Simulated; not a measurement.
**B₂Cl₂H₆N₂: trial inputs and their diagnosis**

3 inputs were typed for B₂Cl₂H₆N₂. Each is run as it stands; the log then has to tell whether the result can be used.

Program: an electronic-structure code, Gaussian basis. Level of theory: the settings change from run to run. These are calculated values, not measurements.

**1. The geometry**

An earlier PBE0-D4 in a triple-zeta def2 set relaxation fixed the geometry.

12 atoms, charge 0, spin multiplicity 1.

Atoms are counted from 1 here; the program's logs count them from 0.

Bond lengths: Cl1–B2 1.826 Å, B2–N3 1.588 Å, B2–N6 1.588 Å, B2–H7 1.198 Å, N3–B4 1.588 Å, N3–H8 1.015 Å, N3–H9 1.011 Å, B4–Cl5 1.826 Å, B4–N6 1.588 Å, B4–H10 1.198 Å, N6–H11 1.011 Å, N6–H12 1.015 Å. Angles: Cl1–B2–N3 112.8°, Cl1–B2–N6 112.8°, Cl1–B2–H7 114.1°, N3–B2–N6 91.4°, N3–B2–H7 111.9°, N6–B2–H7 111.9°, B2–N3–B4 87.1°, B2–N3–H8 113.3°, B2–N3–H9 116.5°, B4–N3–H8 113.3°, B4–N3–H9 116.5°, H8–N3–H9 108.9°, N3–B4–Cl5 112.8°, N3–B4–N6 91.4°, N3–B4–H10 111.9°, Cl5–B4–N6 112.8°, Cl5–B4–H10 114.1°, N6–B4–H10 111.9° and more.

**2. Try 1**

in.yaml reads:

```yaml
crystal:
  periodic: [false, false, false]
  atoms:
    - {symbol: Cl, position_ang: [-1.077387, -2.043931, -1.225634]}
    - {symbol: B, position_ang: [-0.533829, -0.961153, 0.139943]}
    - {symbol: N, position_ang: [0.998326, -0.557989, 0.032652]}
    - {symbol: B, position_ang: [0.530116, 0.949519, 0.205206]}
    - {symbol: Cl, position_ang: [1.202894, 2.051082, -1.085761]}
    - {symbol: N, position_ang: [-0.984116, 0.548961, -0.055959]}
    - {symbol: H, position_ang: [-0.812246, -1.372509, 1.230020]}
    - {symbol: H, position_ang: [1.402132, -0.751725, -0.878266]}
    - {symbol: H, position_ang: [1.612484, -0.924370, 0.747147]}
    - {symbol: H, position_ang: [0.701138, 1.345270, 1.322852]}
    - {symbol: H, position_ang: [-1.664977, 0.905648, 0.600648]}
    - {symbol: H, position_ang: [-1.297735, 0.755796, -0.998947]}
basis:
  gaussian: {orbitals: def2-SVP}
magnetization: {spin_polarized: true, initial_magnetization: 8}
hamiltonian: {xc: {name: revPBE0}, dispersion: d3bj}
output: {forces: true}
```

Started as:

```sh
$ dft run in.yaml --threads 4 --pin off --events-out ev --progress --plain --max-ram 11315MiB
```

The program printed, cut to the lines that bear on the results:

```text
Functional definition: revPBE0
  name "revPBE0"
  cite "Zhang & Yang, Phys. Rev. Lett. 80, 890 (1998) doi:10.1103/PhysRevLett.80.890"
  cite "Adamo & Barone, J. Chem. Phys. 110, 6158 (1999) doi:10.1063/1.478522"
  cite "Perdew, Burke & Ernzerhof, Phys. Rev. Lett. 77, 3865 (1996) doi:10.1103/PhysRevLett.77.3865"
[...]
1200 factors; integrals over basis functions are off by at most 1.2e-3 eV
[...]
mean field -29429.01091443 eV, -1081.4962034052 hartree, gradient 1.6e-6 eV, S^2 20.009773; 8 other end points of the search recorded, 0 dependent functions left out
[...]
reference -29429.01095042 eV, -1081.4962047277 hartree; 36, 28 occupied and 86, 94 virtual orbitals, 1200 factors
Total energy: -29429.75177194 eV, -1081.5234294165 hartree
Atom 0 at    -1.077387    -2.043931    -1.225634 Å, force    -1.207130    -2.354452    -2.405585 eV/Å
Atom 1 at    -0.533829    -0.961153     0.139943 Å, force     2.392654     4.180157    -1.307178 eV/Å
Atom 2 at     0.998326    -0.557989     0.032652 Å, force    -2.890612     1.285584     1.244563 eV/Å
Atom 3 at     0.530116     0.949519     0.205206 Å, force    -2.699818    -4.910748    -0.943248 eV/Å
Atom 4 at     1.202894     2.051082    -1.085761 Å, force     2.457564     3.971941    -5.365127 eV/Å
Atom 5 at    -0.984116     0.548961    -0.055959 Å, force     2.517911    -1.734236     1.486416 eV/Å
Atom 6 at    -0.812246    -1.372509     1.230020 Å, force    -0.587058    -0.852169     2.487460 eV/Å
Atom 7 at     1.402132    -0.751725    -0.878266 Å, force     1.570935    -0.892483    -2.761769 eV/Å
Atom 8 at     1.612484    -0.924370     0.747147 Å, force     2.270383    -1.311550     2.680438 eV/Å
Atom 9 at     0.701138     1.345270     1.322852 Å, force     0.049575     0.513825     5.310362 eV/Å
Atom 10 at    -1.664977     0.905648     0.600648 Å, force    -2.483126     1.342637     2.467910 eV/Å
Atom 11 at    -1.297735     0.755796    -0.998947 Å, force    -1.391277     0.761492    -2.894242 eV/Å
Dipole moment:    -0.100071    -0.217208    -0.474577 e Å
```

Wall time 34 s (4 threads of Arm Neoverse V1, shared host).

**Diagnosis.** It ended without an error, which proves nothing about the input. The spin is set far too high for this molecule. It asks for 8 unpaired electrons; the ground state has 0. Its energy belongs to an excited spin state, not the ground state. Cure: set initial_magnetization back to that of the ground state.

**3. Try 2**

in.yaml reads:

```yaml
crystal:
  periodic: [false, false, false]
  atoms:
    - {symbol: Cl, position_ang: [-0.991196, -1.880416, -1.127584]}
    - {symbol: B, position_ang: [-0.491123, -0.884260, 0.128747]}
    - {symbol: N, position_ang: [0.918460, -0.513350, 0.030039]}
    - {symbol: B, position_ang: [0.487707, 0.873558, 0.188790]}
    - {symbol: Cl, position_ang: [1.106662, 1.886996, -0.998900]}
    - {symbol: N, position_ang: [-0.905386, 0.505044, -0.051482]}
    - {symbol: H, position_ang: [-0.747266, -1.262708, 1.131618]}
    - {symbol: H, position_ang: [1.289961, -0.691587, -0.808005]}
    - {symbol: H, position_ang: [1.483485, -0.850420, 0.687375]}
    - {symbol: H, position_ang: [0.645047, 1.237649, 1.217023]}
    - {symbol: H, position_ang: [-1.531779, 0.833196, 0.552596]}
    - {symbol: H, position_ang: [-1.193916, 0.695333, -0.919031]}
basis:
  gaussian: {orbitals: def2-SVP}
hamiltonian: {xc: {name: HF}}
correlation: {method: mp2, frozen_orbitals: {Cl: 0}}
scf: {lower_state_search: light}
```

Same command.

The program printed:

```text
Functional definition: HF
  name "HF"
  cite "Fock, Z. Phys. 61, 126 (1930) doi:10.1007/BF01340294"
  parent pbe
  exchange = exact_x
  correlation = 0
Error: "frozen_orbitals" has no count for B
```

Run time: 0.05 s. Hardware: 4 threads of Arm Neoverse V1, shared host.

Diagnosis: Refused before any calculation. Frozen orbitals are typed for one element alone, and the program wants a count for each. Its coordinates are also moved off the relaxed structure (shortest distance 0.93 Å, against 1.01 Å), and have to be restored too. Fix: leave frozen_orbitals out, or give every element a count that its core really has.

**4. Try 3**

in.yaml reads:

```yaml
crystal:
  periodic: [false, false, false]
  atoms:
    - {symbol: Cl, position_ang: [-0.998299, -2.087669, -1.163158]}
    - {symbol: B, position_ang: [-0.596915, -1.087808, 0.139685]}
    - {symbol: N, position_ang: [1.033987, -0.517315, 0.104613]}
    - {symbol: B, position_ang: [0.605751, 0.963622, 0.412084]}
    - {symbol: Cl, position_ang: [1.293468, 2.072083, -1.161849]}
    - {symbol: N, position_ang: [-0.664740, 0.571474, -0.035561]}
    - {symbol: H, position_ang: [-0.678264, -1.441229, 1.279172]}
    - {symbol: H, position_ang: [1.513077, -0.753084, -0.750594]}
    - {symbol: H, position_ang: [1.681636, -0.873594, 0.758558]}
    - {symbol: H, position_ang: [0.676249, 1.241297, 1.356267]}
    - {symbol: H, position_ang: [-1.691773, 0.841672, 0.682739]}
    - {symbol: H, position_ang: [-1.325541, 0.891932, -1.051268]}
basis:
  gaussian: {orbitals: aug-cc-pVDZ, final_grid: {core_spheres: 20, valence_spheres: 16, degree: 47}}
total_charge: 1
magnetization: {spin_polarized: true, initial_magnetization: 1}
hamiltonian: {xc: {name: PBE0}, pseudopotentials: {relativity: scalar}}
relax: {f_tol: 0.0001, max_steps: 1}
output: {forces: true}
```

Same command.

The program printed:

```text
Functional definition: PBE0
  name "PBE0"
  cite "Adamo & Barone, J. Chem. Phys. 110, 6158 (1999) doi:10.1063/1.478522"
  cite "Perdew, Burke & Ernzerhof, Phys. Rev. Lett. 77, 3865 (1996) doi:10.1103/PhysRevLett.77.3865"
  parent pbe
  parameter a = 0.25
  parameter kappa = 0.804
  parameter beta = 0.06672455060314922
  exchange = (1 - a)*pbe_x(kappa = kappa, mu = beta*pi^2/3) + a*exact_x
  correlation = pbe_c(beta = beta)
2079 factors; integrals over basis functions are off by at most 3.0e-4 eV
mean field evaluation 1: about -29497.3701 eV, gradient 7.6e1 eV
mean field evaluation 2: about -29404.7728 eV, gradient 1.5e2 eV
mean field evaluation 4: about -29518.9174 eV, gradient 2.5e1 eV
mean field evaluation 8: about -29523.5909 eV, gradient 2.0e0 eV
mean field evaluation 16: about -29523.6781 eV, gradient 1.1e-1 eV
mean field evaluation 32: about -29523.6860 eV, gradient 6.9e-6 eV
mean field -29523.68598578 eV, -1084.9754481042 hartree, gradient 6.9e-6 eV, S^2 0.754437; 4 other end points of the search recorded, 0 dependent functions left out
the calculation of the forces begins
reference -29523.68605111 eV, -1084.9754505052 hartree; 32, 31 occupied and 168, 169 virtual orbitals, 2079 factors
relax step   1: F+E_penalty+E_count = -29523.68598578 eV  Δ(F+E_penalty+E_count) = +0.000e0 eV  max|allowed force component| = 1.551e1 eV/Å  Δτ_max = 0.0000 Å  (130 SCF iters, accepted)
Error: geometry relaxation did not converge after 1 steps: max|allowed force component| = 1.55e1 eV/Å (threshold 1.0e-4). Raise `relax.max_steps` over both its present limit and 1, loosen `relax.f_tol`, or start from a geometry closer to equilibrium. Where this run's directory can be resumed (`checkpoint.write`), a resume goes on for up to `relax.max_steps` more
```

Wall time 33 s (4 threads of Arm Neoverse V1, shared host); peak memory 1.1 GiB.

What is wrong: It stopped unconverged. The relaxation is allowed too few steps for its threshold. The start was also shaken off the relaxed geometry, so there is far to go. It also asks for charge 1 and multiplicity 2, another species or state than the molecule above. Fix: raise relax.max_steps, and set charge and spin to those of the species named.

**5. How the tries ended**

| try | level | ended | cause | time |
| --- | --- | --- | --- | --- |
| 1 | revPBE0/def2-SVP | converged | the spin is set far too high for this molecule | 34 s |
| 2 | MP2/def2-SVP | refused | frozen orbitals are typed for one element alone, and the program wants a count for each | 0.05 s |
| 3 | PBE0/aug-cc-pVDZ | not converged | the relaxation is allowed too few steps for its threshold | 33 s |

In words: 1 converged, 1 refused, 1 not converged. A refusal costs next to no computing time. The dangerous case is the input that converges on a wrong geometry, charge, spin, basis or grid: often only a look at the input shows it.
